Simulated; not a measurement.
# Au, Au124 defect cell, Au126 defect cell: relaxing cell and atoms, single point and relaxing the atoms

The task, for Au, Au124 defect cell, Au126 defect cell: 4 runs in a chain (relaxing cell and atoms, single point and relaxing the atoms).

Program: an electronic-structure code. Level of theory: DFT PBEsol, scalar-relativistic, plane waves, PAW. These are calculated values, not measurements.

**Measured values to compare with.**

From “Mechanisms for carbon adsorption on Au(110)-(2*1): A work function analysis”, 2018, arxiv:1805.06931, for a bulk crystal of Au at 298 K: lattice constant a 4.078 Å.

How close the calculation comes is told below.

**1. Starting point**

Symmetry: Fm-3m, No. 225, cubic system. The conventional cell has a = 4.084 Å, b = 4.084 Å, c = 4.084 Å, α = 90.00°, β = 90.00°, γ = 90.00°. Au (site symmetry m-3m) has 12 Au at 2.89 Å in its first shell of neighbours.

Coordinates:

```
CELL_PARAMETERS angstrom
0.00000 2.04200 2.04200
2.04200 0.00000 2.04200
2.04200 2.04200 0.00000
ATOMIC_POSITIONS crystal
Au 0.00000 0.00000 0.00000
```

**2. Relaxing cell and atoms: Au, no spin**

input.yaml reads:

```yaml
crystal:
  lattice:
    - [0.0, 2.042, 2.042]
    - [2.042, 0.0, 2.042]
    - [2.042, 2.042, 0.0]
  atoms:
    - { symbol: Au, position: [0.0, 0.0, 0.0] }
scf:
  occupations: { method: methfessel_paxton, width: 0.1 }
output:
  forces: true
  stress: true
  eigenvalues: true
hamiltonian:
  xc: pbesol
kpoints:
  mp_grid: { grid: [20, 20, 20] }
relax:
  f_tol: 0.005
  adjacent_minimum: "off"
  cell: { stress_tol: 0.02 }
```

Run with:

```sh
$ dft run input.yaml --threads 8 --pin off --max-ram 32768MiB --backend cpu --events-out ev --progress --plain --runs-dir out
```

Standard output (excerpt; [...] marks lines left out):

```text
Warning: RAYON_NUM_THREADS=8 ignored (pool sized by the plan → 8); use --threads N
[...]
Pseudopotentials: kind: paw
Pseudopotential: Au, paw, valence charge 19, recommended cutoff 420 eV (normal), Au.paw
Functional definition: PBEsol
[...]
Crystal: 1 atoms, lattice volume = 17.029 Å³
Basis set: ecut = 420 eV, 331 PW (Γ), exchange–correlation on 40×40×40 points (8 copies of the dense FFT grid, shifted against one another)
Bands: 14, of which v1, the nominal top of the filled ones, is band 10 counted from 1 (9 counted from 0)
Symmetry: 48 space group operations
Space group: Fm-3m (ITA 225), of the structure as read, at distance tolerance 2.6e-5 Å
k-points: 256 of 8000
[...]
SCF iter   1: F=—  HF=-13007.101586 eV  |F-HF|=—  |Δ(HF+E_count)|=         —  Δρ=6.12e-3  dr2=5.82e-3  ethr=1.77e-3  ⟨swp⟩=4.7  Hψ=17935  notcnv=0
[...]
relax step   1: F+E_penalty+E_count = -13007.09998092 eV  Δ(F+E_penalty+E_count) = +0.000e0 eV  max|allowed force component| = 0.000e0 eV/Å  Δτ_max = 0.0000 Å  P = -0.049 GPa  Ω = 17.029 Å³  (5 SCF iters, dr2 threshold 1.00e-7 eV, accepted)
[...]
relax step   3: F+E_penalty+E_count = -13007.09998300 eV  Δ(F+E_penalty+E_count) = -2.077e-6 eV  max|allowed force component| = 0.000e0 eV/Å  Δτ_max = 0.0000 Å  P = -0.000 GPa  Ω = 17.025 Å³  energy of the carried Pulay correction = +1.356e-6 eV  (5 SCF iters, accepted)
[...]
relax step   4: F+E_penalty+E_count = -13007.09998138 eV  Δ(F+E_penalty+E_count) = +1.619e-6 eV  max|allowed force component| = 0.000e0 eV/Å  Δτ_max = 0.0000 Å  P = -0.000 GPa  Ω = 17.025 Å³  stress off target by 4.02e-6 GPa  SCF on the basis re-selected at this cell (its energy is not [...]
SCF converged after 3 iterations
Stability not checked: this state was not tested for a lower state beside it, because cold or Methfessel-Paxton smearing, or corrected tetrahedra, fill the levels in a way that the test cannot read (fill_not_monotonic; see scf.lower_state_search)
Free energy (F): -13007.099981 eV
[...]
E sigma→0 (E₀):  -13007.099995 eV
Entropy (-TS):   0.000053 eV (0.053 meV/atom)
Fermi energy:    20.443907 eV
[...]
--- Forces (eV/Å), atoms counted from 1 ---
  atom   1  Au     0.00000000     0.00000000     0.00000000
[...]
--- Stress (GPa, compression-positive) ---
       -0.000004      -0.000000      -0.000000
       -0.000000      -0.000004       0.000000
       -0.000000      -0.000000      -0.000004
  P = ⅓ Tr σ = -0.0000 GPa (-0.000 kbar)
--- Band table (eV; the first three rows and the last of 256) ---
  k-point 0: bands = ["-85.0121", "-36.3107", "-36.3107", "-36.3107", "10.5338", "15.7931", "15.7931", "15.7931", "17.3314", "17.3314", "34.8913", "38.8940", "38.8940", "38.8940"]
[...]
--- Relaxed structure (3 steps of the walk, 2 accepted, 1 SCFs on fresh bases) ---
  F+E_penalty+E_count = -13007.09998138 eV   max|allowed force component| = 0.000e0 eV/Å   (the final SCF, on the basis selected at the relaxed cell)
  cell:  # Å, volume = 17.0246 Å³
    - [-1.9107645123358464e-35, 2.0418106849849975, 2.0418106849849975]
    - [2.0418106849849975, -3.8215290246716924e-35, 2.0418106849849975]
    - [2.0418106849849975, 2.0418106849849975, -1.59230376027987e-36]
  atoms:
    - { symbol: Au, position: [0.0, 0.0, 0.0] }
```

Wall time 3.5 s (8 threads of Arm Neoverse N1, shared host); peak memory 0.36 GiB.

Step by step:

```
step  energy from step 1 (eV/cell)  largest force component (eV/Å)  pressure (GPa)  volume (Å³)
   1                        0.0000                          0.0000           -0.05        17.03
   2                        0.0000                          0.0000            0.09        17.02
   3                        0.0000                          0.0000            0.00        17.02
   4                        0.0000                          0.0000            0.00        17.02
```

Step 1 is the start. Step 4 repeats the geometry before it on a plane-wave basis chosen anew for that cell, so its energy need not be comparable with the rows above. Step 2 was tried and not accepted.

Lengths and angles in the start's conventional setting:

|  | before | after | change |
| --- | --- | --- | --- |
| a (Å) | 4.084 | 4.084 | 0.0 % |
| b (Å) | 4.084 | 4.084 | 0.0 % |
| c (Å) | 4.084 | 4.084 | 0.0 % |
| volume (Å³/atom) | 17.03 | 17.02 | 0.0 % |
| shortest distance (Å) | 2.888 | 2.888 | 0.0 % |
| space group (0.01 Å) | Fm-3m | Fm-3m | same |

The run keeps the 48 symmetry operations of the start, so it could not have lowered the symmetry.

**3. Single point**

It takes the final geometry of step 2: a supercell is built.

input.yaml reads:

```yaml
crystal:
  lattice:
    - [0.0, 10.2090534249, 10.2090534249]
    - [10.2090534249, 0.0, 10.2090534249]
    - [10.2090534249, 10.2090534249, 0.0]
  atoms:
    - { symbol: Au, position: [0.0, 0.0, 0.0] }
    - { symbol: Au, position: [0.0, 0.0, 0.2] }
    - { symbol: Au, position: [0.0, 0.0, 0.4] }
    - { symbol: Au, position: [0.0, 0.0, 0.6] }
    - { symbol: Au, position: [0.0, 0.0, 0.8] }
    - { symbol: Au, position: [0.0, 0.2, 0.0] }
    - { symbol: Au, position: [0.0, 0.2, 0.2] }
    - { symbol: Au, position: [0.0, 0.2, 0.4] }
    - { symbol: Au, position: [0.0, 0.2, 0.6] }
    - { symbol: Au, position: [0.0, 0.2, 0.8] }
    - { symbol: Au, position: [0.0, 0.4, 0.0] }
    - { symbol: Au, position: [0.0, 0.4, 0.2] }
    - { symbol: Au, position: [0.0, 0.4, 0.4] }
    - { symbol: Au, position: [0.0, 0.4, 0.6] }
    - { symbol: Au, position: [0.0, 0.4, 0.8] }
    - { symbol: Au, position: [0.0, 0.6, 0.0] }
    - { symbol: Au, position: [0.0, 0.6, 0.2] }
    - { symbol: Au, position: [0.0, 0.6, 0.4] }
    - { symbol: Au, position: [0.0, 0.6, 0.6] }
    - { symbol: Au, position: [0.0, 0.6, 0.8] }
    - { symbol: Au, position: [0.0, 0.8, 0.0] }
    - { symbol: Au, position: [0.0, 0.8, 0.2] }
    - { symbol: Au, position: [0.0, 0.8, 0.4] }
    - { symbol: Au, position: [0.0, 0.8, 0.6] }
    - { symbol: Au, position: [0.0, 0.8, 0.8] }
    - { symbol: Au, position: [0.2, 0.0, 0.0] }
    - { symbol: Au, position: [0.2, 0.0, 0.2] }
    - { symbol: Au, position: [0.2, 0.0, 0.4] }
    - { symbol: Au, position: [0.2, 0.0, 0.6] }
    - { symbol: Au, position: [0.2, 0.0, 0.8] }
    - { symbol: Au, position: [0.2, 0.2, 0.0] }
    - { symbol: Au, position: [0.2, 0.2, 0.2] }
    - { symbol: Au, position: [0.2, 0.2, 0.4] }
    - { symbol: Au, position: [0.2, 0.2, 0.6] }
    - { symbol: Au, position: [0.2, 0.2, 0.8] }
    - { symbol: Au, position: [0.2, 0.4, 0.0] }
    - { symbol: Au, position: [0.2, 0.4, 0.2] }
    - { symbol: Au, position: [0.2, 0.4, 0.4] }
    - { symbol: Au, position: [0.2, 0.4, 0.6] }
    - { symbol: Au, position: [0.2, 0.4, 0.8] }
    - { symbol: Au, position: [0.2, 0.6, 0.0] }
    - { symbol: Au, position: [0.2, 0.6, 0.2] }
    - { symbol: Au, position: [0.2, 0.6, 0.4] }
    - { symbol: Au, position: [0.2, 0.6, 0.6] }
    - { symbol: Au, position: [0.2, 0.6, 0.8] }
    - { symbol: Au, position: [0.2, 0.8, 0.0] }
    - { symbol: Au, position: [0.2, 0.8, 0.2] }
    - { symbol: Au, position: [0.2, 0.8, 0.4] }
    - { symbol: Au, position: [0.2, 0.8, 0.6] }
    - { symbol: Au, position: [0.2, 0.8, 0.8] }
    - { symbol: Au, position: [0.4, 0.0, 0.0] }
    - { symbol: Au, position: [0.4, 0.0, 0.2] }
    - { symbol: Au, position: [0.4, 0.0, 0.4] }
    - { symbol: Au, position: [0.4, 0.0, 0.6] }
    - { symbol: Au, position: [0.4, 0.0, 0.8] }
    - { symbol: Au, position: [0.4, 0.2, 0.0] }
    - { symbol: Au, position: [0.4, 0.2, 0.2] }
    - { symbol: Au, position: [0.4, 0.2, 0.4] }
    - { symbol: Au, position: [0.4, 0.2, 0.6] }
    - { symbol: Au, position: [0.4, 0.2, 0.8] }
    - { symbol: Au, position: [0.4, 0.4, 0.0] }
    - { symbol: Au, position: [0.4, 0.4, 0.2] }
    - { symbol: Au, position: [0.4, 0.4, 0.4] }
    - { symbol: Au, position: [0.4, 0.4, 0.6] }
    - { symbol: Au, position: [0.4, 0.4, 0.8] }
    - { symbol: Au, position: [0.4, 0.6, 0.0] }
    - { symbol: Au, position: [0.4, 0.6, 0.2] }
    - { symbol: Au, position: [0.4, 0.6, 0.4] }
    - { symbol: Au, position: [0.4, 0.6, 0.6] }
    - { symbol: Au, position: [0.4, 0.6, 0.8] }
    - { symbol: Au, position: [0.4, 0.8, 0.0] }
    - { symbol: Au, position: [0.4, 0.8, 0.2] }
    - { symbol: Au, position: [0.4, 0.8, 0.4] }
    - { symbol: Au, position: [0.4, 0.8, 0.6] }
    - { symbol: Au, position: [0.4, 0.8, 0.8] }
    - { symbol: Au, position: [0.6, 0.0, 0.0] }
    - { symbol: Au, position: [0.6, 0.0, 0.2] }
    - { symbol: Au, position: [0.6, 0.0, 0.4] }
    - { symbol: Au, position: [0.6, 0.0, 0.6] }
    - { symbol: Au, position: [0.6, 0.0, 0.8] }
    - { symbol: Au, position: [0.6, 0.2, 0.0] }
    - { symbol: Au, position: [0.6, 0.2, 0.2] }
    - { symbol: Au, position: [0.6, 0.2, 0.4] }
    - { symbol: Au, position: [0.6, 0.2, 0.6] }
    - { symbol: Au, position: [0.6, 0.2, 0.8] }
    - { symbol: Au, position: [0.6, 0.4, 0.0] }
    - { symbol: Au, position: [0.6, 0.4, 0.2] }
    - { symbol: Au, position: [0.6, 0.4, 0.4] }
    - { symbol: Au, position: [0.6, 0.4, 0.6] }
    - { symbol: Au, position: [0.6, 0.4, 0.8] }
    - { symbol: Au, position: [0.6, 0.6, 0.0] }
    - { symbol: Au, position: [0.6, 0.6, 0.2] }
    - { symbol: Au, position: [0.6, 0.6, 0.4] }
    - { symbol: Au, position: [0.6, 0.6, 0.6] }
    - { symbol: Au, position: [0.6, 0.6, 0.8] }
    - { symbol: Au, position: [0.6, 0.8, 0.0] }
    - { symbol: Au, position: [0.6, 0.8, 0.2] }
    - { symbol: Au, position: [0.6, 0.8, 0.4] }
    - { symbol: Au, position: [0.6, 0.8, 0.6] }
    - { symbol: Au, position: [0.6, 0.8, 0.8] }
    - { symbol: Au, position: [0.8, 0.0, 0.0] }
    - { symbol: Au, position: [0.8, 0.0, 0.2] }
    - { symbol: Au, position: [0.8, 0.0, 0.4] }
    - { symbol: Au, position: [0.8, 0.0, 0.6] }
    - { symbol: Au, position: [0.8, 0.0, 0.8] }
    - { symbol: Au, position: [0.8, 0.2, 0.0] }
    - { symbol: Au, position: [0.8, 0.2, 0.2] }
    - { symbol: Au, position: [0.8, 0.2, 0.4] }
    - { symbol: Au, position: [0.8, 0.2, 0.6] }
    - { symbol: Au, position: [0.8, 0.2, 0.8] }
    - { symbol: Au, position: [0.8, 0.4, 0.0] }
    - { symbol: Au, position: [0.8, 0.4, 0.2] }
    - { symbol: Au, position: [0.8, 0.4, 0.4] }
    - { symbol: Au, position: [0.8, 0.4, 0.6] }
    - { symbol: Au, position: [0.8, 0.4, 0.8] }
    - { symbol: Au, position: [0.8, 0.6, 0.0] }
    - { symbol: Au, position: [0.8, 0.6, 0.2] }
    - { symbol: Au, position: [0.8, 0.6, 0.4] }
    - { symbol: Au, position: [0.8, 0.6, 0.6] }
    - { symbol: Au, position: [0.8, 0.6, 0.8] }
    - { symbol: Au, position: [0.8, 0.8, 0.0] }
    - { symbol: Au, position: [0.8, 0.8, 0.2] }
    - { symbol: Au, position: [0.8, 0.8, 0.4] }
    - { symbol: Au, position: [0.8, 0.8, 0.6] }
    - { symbol: Au, position: [0.8, 0.8, 0.8] }
scf:
  occupations: { method: methfessel_paxton, width: 0.1 }
output:
  forces: true
  stress: true
  eigenvalues: true
hamiltonian:
  xc: pbesol
kpoints:
  mp_grid: { grid: [3, 3, 3] }
```

Run with:

```sh
$ dft run input.yaml --threads 8 --pin off --max-ram 32768MiB --backend cpu --events-out ev --progress --plain --runs-dir out
```

Standard output (excerpt; [...] marks lines left out):

```text
Warning: RAYON_NUM_THREADS=8 ignored (pool sized by the plan → 8); use --threads N
[...]
Pseudopotentials: kind: paw
Pseudopotential: Au, paw, valence charge 19, recommended cutoff 420 eV (normal), Au.paw
Functional definition: PBEsol
[...]
Crystal: 125 atoms, lattice volume = 2128.073 Å³
Basis set: ecut = 420 eV, 41655 PW (Γ), exchange–correlation on 200×200×200 points (8 copies of the dense FFT grid, shifted against one another)
Bands: 1425, of which v1, the nominal top of the filled ones, is band 1188 counted from 1 (1187 counted from 0)
Symmetry: 6000 space group operations
Space group: Fm-3m (ITA 225), of the structure as read, at distance tolerance 1.3e-4 Å
k-points: 4 of 27
[...]
SCF iter   1: F=—  HF=-1625887.626326 eV  |F-HF|=—  |Δ(HF+E_count)|=         —  Δρ=6.61e-3  dr2=8.76e-1  ethr=1.77e-3  ⟨swp⟩=5.0  Hψ=19397  notcnv=0  defer=208
[...]
Free energy (F): -1625887.357425 eV
[...]
E sigma→0 (E₀):  -1625887.344217 eV
Entropy (-TS):   -0.052833 eV (-0.423 meV/atom)
Fermi energy:    20.659811 eV
[...]
--- Forces (eV/Å), atoms counted from 1 ---
  atom   1  Au     0.00000000     0.00000000    -0.00000000
  atom   2  Au     0.00000000    -0.00000000    -0.00000000
  atom   3  Au     0.00000000    -0.00000000    -0.00000000
  atom   4  Au     0.00000000    -0.00000000    -0.00000000
  atom   5  Au    -0.00000000     0.00000000    -0.00000000
  atom   6  Au    -0.00000000    -0.00000000    -0.00000000
  atom   7  Au     0.00000000    -0.00000000    -0.00000000
  atom   8  Au    -0.00000000    -0.00000000     0.00000000
[...]
--- Stress (GPa, compression-positive) ---
       -0.232067      -0.000000      -0.000000
        0.000000      -0.232067       0.000000
        0.000000      -0.000000      -0.232067
  P = ⅓ Tr σ = -0.2321 GPa (-2.321 kbar)
--- Band table (eV) ---
[...]
```

Run time: 7.9 min. Hardware: 8 threads of Arm Neoverse N1, shared host; peak memory 14 GiB.

**4. Relaxing the atoms: Au124 defect cell**

It takes the final geometry of step 3: 1 atom is removed.

Edit input.yaml of step 3 so:

```diff
@@ -6,3 +6,2 @@
   atoms:
-    - { symbol: Au, position: [0.0, 0.0, 0.0] }
     - { symbol: Au, position: [0.0, 0.0, 0.2] }
@@ -135,3 +134,3 @@
   forces: true
-  stress: true
+  stress: false
   eigenvalues: true
@@ -141 +140,4 @@
   mp_grid: { grid: [3, 3, 3] }
+relax:
+  f_tol: 0.02
+  adjacent_minimum: "off"
```

Run with:

```sh
$ dft run input.yaml --threads 8 --pin off --max-ram 32768MiB --backend cpu --events-out ev --progress --plain --runs-dir out
```

Standard output (excerpt; [...] marks lines left out):

```text
Warning: RAYON_NUM_THREADS=8 ignored (pool sized by the plan → 8); use --threads N
[...]
Pseudopotentials: kind: paw
Pseudopotential: Au, paw, valence charge 19, recommended cutoff 420 eV (normal), Au.paw
Functional definition: PBEsol
[...]
Crystal: 124 atoms, lattice volume = 2128.073 Å³
Basis set: ecut = 420 eV, 41655 PW (Γ), exchange–correlation on 200×200×200 points (8 copies of the dense FFT grid, shifted against one another)
Bands: 1414, of which v1, the nominal top of the filled ones, is band 1178 counted from 1 (1177 counted from 0)
Symmetry: 48 space group operations
Space group: Fm-3m (ITA 225), of the structure as read, at distance tolerance 1.3e-4 Å
k-points: 4 of 27
[...]
SCF iter   1: F=—  HF=-1612879.915450 eV  |F-HF|=—  |Δ(HF+E_count)|=         —  Δρ=6.56e-3  dr2=9.35e-1  ethr=1.77e-3  ⟨swp⟩=5.2  Hψ=18534  notcnv=0  defer=263
[...]
    - { symbol: Au, position: [0.8001940375714492, 0.3996791226782507, 0.6003208773217494] }
    - { symbol: Au, position: [0.8006203822452606, 0.39880155273958307, 0.8006203822452606] }
    - { symbol: Au, position: [0.8001262230669932, 0.5999301411009963, 1.3494731014307426e-5] }
    - { symbol: Au, position: [0.8001940375714492, 0.6003208773217493, 0.19980596242855075] }
    - { symbol: Au, position: [0.8001940375714492, 0.6003208773217493, 0.3996791226782507] }
    - { symbol: Au, position: [0.8001262230669932, 0.5999301411009963, 0.5999301411009962] }
    - { symbol: Au, position: [0.8001336080959832, 0.5995991757120506, 0.8001336080959831] }
    - { symbol: Au, position: [0.8006203822452606, 0.8006203822452606, -4.2317230104060855e-5] }
    - { symbol: Au, position: [0.8009631760052763, 0.8009631760052763, 0.19903682399472367] }
    - { symbol: Au, position: [0.8006203822452606, 0.8006203822452606, 0.39880155273958307] }
    - { symbol: Au, position: [0.8001336080959832, 0.8001336080959832, 0.5995991757120506] }
    - { symbol: Au, position: [0.8001336080959832, 0.8001336080959832, 0.8001336080959832] }
```

It took 35 min on 8 threads of Arm Neoverse N1, shared host; peak memory 14 GiB.

Relaxation path:

| step | energy from step 1 (eV/cell) | largest force component (eV/Å) |
| --- | --- | --- |
| 1 | 0.0000 | 0.2615 |
| 2 | 0.0782 | 0.3581 |
| 3 | -0.1490 | 0.0051 |

Step 1 is the start. Step 2 was tried and not accepted.

**5. Relaxing the atoms**

It takes the final geometry of step 3: Au added.

Edit input.yaml of step 4 so:

```diff
@@ -6,2 +6,3 @@
   atoms:
+    - { symbol: Au, position: [0.0, 0.0, 0.0] }
     - { symbol: Au, position: [0.0, 0.0, 0.2] }
@@ -130,2 +131,3 @@
     - { symbol: Au, position: [0.8, 0.8, 0.8] }
+    - { symbol: Au, position: [-0.1, 0.1, 0.1] }
 scf:
@@ -143 +145,2 @@
   adjacent_minimum: "off"
+  escape_saddle: false
```

Run with:

```sh
$ dft run input.yaml --threads 8 --pin off --max-ram 32768MiB --backend cpu --events-out ev --progress --plain --runs-dir out
```

Standard output (excerpt; [...] marks lines left out):

```text
Warning: RAYON_NUM_THREADS=8 ignored (pool sized by the plan → 8); use --threads N
[...]
Pseudopotentials: kind: paw
Pseudopotential: Au, paw, valence charge 19, recommended cutoff 420 eV (normal), Au.paw
Functional definition: PBEsol
[...]
Crystal: 126 atoms, lattice volume = 2128.073 Å³
Basis set: ecut = 420 eV, 41655 PW (Γ), exchange–correlation on 200×200×200 points (8 copies of the dense FFT grid, shifted against one another)
Bands: 1437, of which v1, the nominal top of the filled ones, is band 1197 counted from 1 (1196 counted from 0)
Symmetry: 48 space group operations
Space group: Fm-3m (ITA 225), of the structure as read, at distance tolerance 1.3e-4 Å
k-points: 4 of 27
[...]
SCF iter   1: F=—  HF=-1638867.559404 eV  |F-HF|=—  |Δ(HF+E_count)|=         —  Δρ=7.09e-3  dr2=1.29e0  ethr=1.77e-3  ⟨swp⟩=5.0  Hψ=19949  notcnv=0  defer=320
[...]
    - { symbol: Au, position: [0.8008507811367531, 0.4091837917186314, 0.7908162082813687] }
    - { symbol: Au, position: [0.7985132341569601, 0.601809083139099, -0.0014867658430403052] }
    - { symbol: Au, position: [0.8005094579832268, 0.6000000000000001, 0.1994905420167732] }
    - { symbol: Au, position: [0.7993228959595642, 0.5986228220484011, 0.40102714099601744] }
    - { symbol: Au, position: [0.8005094579832269, 0.6, 0.6000000000000001] }
    - { symbol: Au, position: [0.79851323415696, 0.6018090831390991, 0.8011644485469812] }
    - { symbol: Au, position: [0.79851323415696, 0.8011644485469812, -0.0014867658430401942] }
    - { symbol: Au, position: [0.8008507811367531, 0.7908162082813688, 0.19914921886324688] }
    - { symbol: Au, position: [0.8008507811367531, 0.7908162082813688, 0.4091837917186315] }
    - { symbol: Au, position: [0.79851323415696, 0.8011644485469812, 0.601809083139099] }
    - { symbol: Au, position: [0.8000203274672072, 0.7999932241775977, 0.7999932241775977] }
    - { symbol: Au, position: [-0.1, 0.1, 0.1] }
```

It took 59 min on 8 threads of Arm Neoverse N1, shared host; peak memory 14 GiB.

Step by step:

```
step  E - E(step 1) (eV/cell)  largest force component (eV/Å)
   1                   0.0000                         22.3373
   2                 -16.7126                          7.8495
   3                 -21.2558                          3.4497
   4                 -23.1266                          0.0643
   5                 -23.1287                          0.0024
```

Step 1 is the start.

**6. The runs side by side**

| step | system | k mesh | energy (eV) | gap on the mesh (eV) | time |
| --- | --- | --- | --- | --- | --- |
| 2 | Au | 20×20×20 | -13007.100 | 0.00 | 3.5 s |
| 3 | Au | 3×3×3 | -1625887.344 | 0.00 | 7.9 min |
| 4 | Au124 defect cell | 3×3×3 | -1612879.813 | 0.00 | 35 min |
| 5 | Au126 defect cell | 3×3×3 | -1638890.352 | 0.00 | 59 min |

Totals of different systems or levels have different zeros; only balanced differences at one level mean anything.

| quantity | value |
| --- | --- |
| relaxed cell, step 2 (conventional) | a = 4.084 Å, b = 4.084 Å, c = 4.084 Å, α = 90.00°, β = 90.00°, γ = 90.00° |

Measured lattice constant a of Au: 4.078 Å (298 K; quoted in “Mechanisms for carbon adsorption on Au(110)-(2*1): A work function analysis”, 2018, arxiv:1805.06931). This calculation gives 4.084 Å (+0.1 %). That is the cell relaxed with PBEsol, without thermal expansion or zero-point motion. The runs treat Au without spin-orbit coupling.
